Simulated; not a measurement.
Program: an electronic-structure code.

Input file:

```yaml
crystal:
  lattice:
    - [-4.9501, -4.9501, 0.0]
    - [4.9501, -4.9501, 0.0]
    - [0.0, 0.0, 6.876]
  atoms:
    - { symbol: Si, position: [0.21128089, 0.49442624, -0.0405787] }
    - { symbol: Si, position: [-0.00026345, 0.25086154, 0.24987637] }
    - { symbol: Si, position: [0.78893616, 0.494099, 0.54123512] }
    - { symbol: Si, position: [0.00026011, 0.83176128, 0.75035464] }
    - { symbol: O, position: [0.36812707, 0.52775796, 0.12740593] }
    - { symbol: O, position: [0.96636173, 0.37335016, 0.44908781] }
    - { symbol: O, position: [0.69143719, 0.37704881, 0.71797948] }
    - { symbol: O, position: [0.14864417, 0.69706427, 0.86611829] }
    - { symbol: O, position: [0.85240701, 0.69616748, 0.63507019] }
    - { symbol: O, position: [0.63188357, 0.52824568, 0.37365059] }
    - { symbol: O, position: [0.03345059, 0.37379646, 0.05098929] }
    - { symbol: O, position: [0.30863972, 0.37754863, 0.78248253] }
    - { symbol: Si, position: [0.70961264, 0.00851564, 0.03926999] }
    - { symbol: Si, position: [0.49997425, 0.67155234, 0.25029741] }
    - { symbol: Si, position: [0.28992398, 0.00874043, 0.46058434] }
    - { symbol: Si, position: [0.49983151, 0.25181753, 0.74996606] }
    - { symbol: O, position: [0.80307223, 0.12943038, 0.21826039] }
    - { symbol: O, position: [0.38220767, 0.8059794, 0.39818938] }
    - { symbol: O, position: [0.12403374, 0.97620969, 0.61957162] }
    - { symbol: O, position: [0.53360674, 0.12509996, 0.94366844] }
    - { symbol: O, position: [0.46570455, 0.1260217, 0.55571798] }
    - { symbol: O, position: [0.19617025, 0.12901212, 0.28130853] }
    - { symbol: O, position: [0.61764499, 0.80569641, 0.10202824] }
    - { symbol: O, position: [0.87587737, 0.97606935, 0.88068503] }
    - { symbol: As, position: [-0.0002811, 0.75049746, 0.25029683], spin: 1.58 }
magnetization:
  spin_polarized: true
basis:
  ecutwfc: 420.0
kpoints:
  mp_grid: { grid: [2, 2, 2] }
hamiltonian:
  xc: pbesol
  pseudopotentials: { kind: paw, paw: { folder: soft_1 } }
scf:
  occupations: { method: fermi_dirac, width: 0.02 }
  lower_state_search: "off"
  max_iter: 88
neb:
  images: 3
  f_tol: 0.05
  max_iterations: 8
  order_check: false
  final_atoms:
    - { symbol: Si, position: [0.22198123, 0.5148521, 0.00661982] }
    - { symbol: Si, position: [0.02533746, 0.20156572, 0.22589251] }
    - { symbol: Si, position: [0.81821753, 0.48721751, 0.49733941] }
    - { symbol: Si, position: [-0.00568356, 0.79815591, 0.76123511] }
    - { symbol: O, position: [0.33489975, 0.56563918, 0.20198554] }
    - { symbol: O, position: [0.97015919, 0.34345252, 0.39959944] }
    - { symbol: O, position: [0.70365546, 0.39886523, 0.68086467] }
    - { symbol: O, position: [0.07357215, 0.68602557, 0.9498302] }
    - { symbol: O, position: [0.95461424, 0.65512725, 0.58163121] }
    - { symbol: O, position: [0.66790988, 0.54801896, 0.33146059] }
    - { symbol: O, position: [0.09557107, 0.31866381, 0.03809688] }
    - { symbol: O, position: [0.35677449, 0.4741536, 0.81742458] }
    - { symbol: Si, position: [0.67280755, -0.00864568, -0.00711902] }
    - { symbol: Si, position: [0.50661621, 0.71382071, 0.28585986] }
    - { symbol: Si, position: [0.27950508, -0.00132384, 0.51266634] }
    - { symbol: Si, position: [0.50141227, 0.30830684, 0.74687136] }
    - { symbol: O, position: [0.8344822, 0.06860367, 0.15698673] }
    - { symbol: O, position: [0.3865405, 0.79652255, 0.4779783] }
    - { symbol: O, position: [0.13921259, 0.96672149, 0.69743528] }
    - { symbol: O, position: [0.54720279, 0.17298144, 0.9329349] }
    - { symbol: O, position: [0.41095575, 0.18159258, 0.57190069] }
    - { symbol: O, position: [0.1814753, 0.05071743, 0.30378786] }
    - { symbol: O, position: [0.53331429, 0.8299724, 0.07666234] }
    - { symbol: O, position: [0.79134002, 0.90031905, 0.81481037] }
    - { symbol: As, position: [-0.25264393, 0.97105789, 0.42392834] }
  n_images: 5
```

Launched with:

```bash
$ dft run input.yaml --threads 4 --pin off --max-ram 10240MiB --backend cpu --events-out ev --progress --plain --runs-dir out
```

Q: Does this input run?

A: The input was rejected before any iteration.

```
Error: YAML parse error: error: line 76 column 3: unknown field `n_images`, expected one of images, spring, climbing, order_check, relax_end_points, f_tol, exx_force_gate, max_iterations, max_displacement, density_extrapolation, optimiser, initial_path, freeze_fraction, magnetization_jump, magnetization_bend, levels_near_fermi, parallel_images, constraints, final_atoms
  --> <input>:76:3
   |
74 |     - { symbol: O, position: [0.79134002, 0.90031905, 0.81481037] }
75 |     - { symbol: As, position: [-0.25264393, 0.97105789, 0.42392834]…
76 |   n_images: 5
   |   ^ unknown field `n_images`, expected one of images, spring, climbing, order_check, relax_end_points, f_tol, exx_force_gate, max_iterations, max_displacement, density_extrapolation, optimiser, initial_path, freeze_fraction, magnetization_jump, magnetization_bend, levels_near_fermi, parallel_images, constraints, final_atoms
77 | checkpoint: { write: ck, compress: false, write_wavefunctions: fals…
```

Time and hardware: the PBEsol path search behind this (25 atoms in its input) lasted 0.02 s of wall time on 4 threads of Intel Xeon Platinum 8375C (Ice Lake). The host was shared with other jobs. The program was a development build.
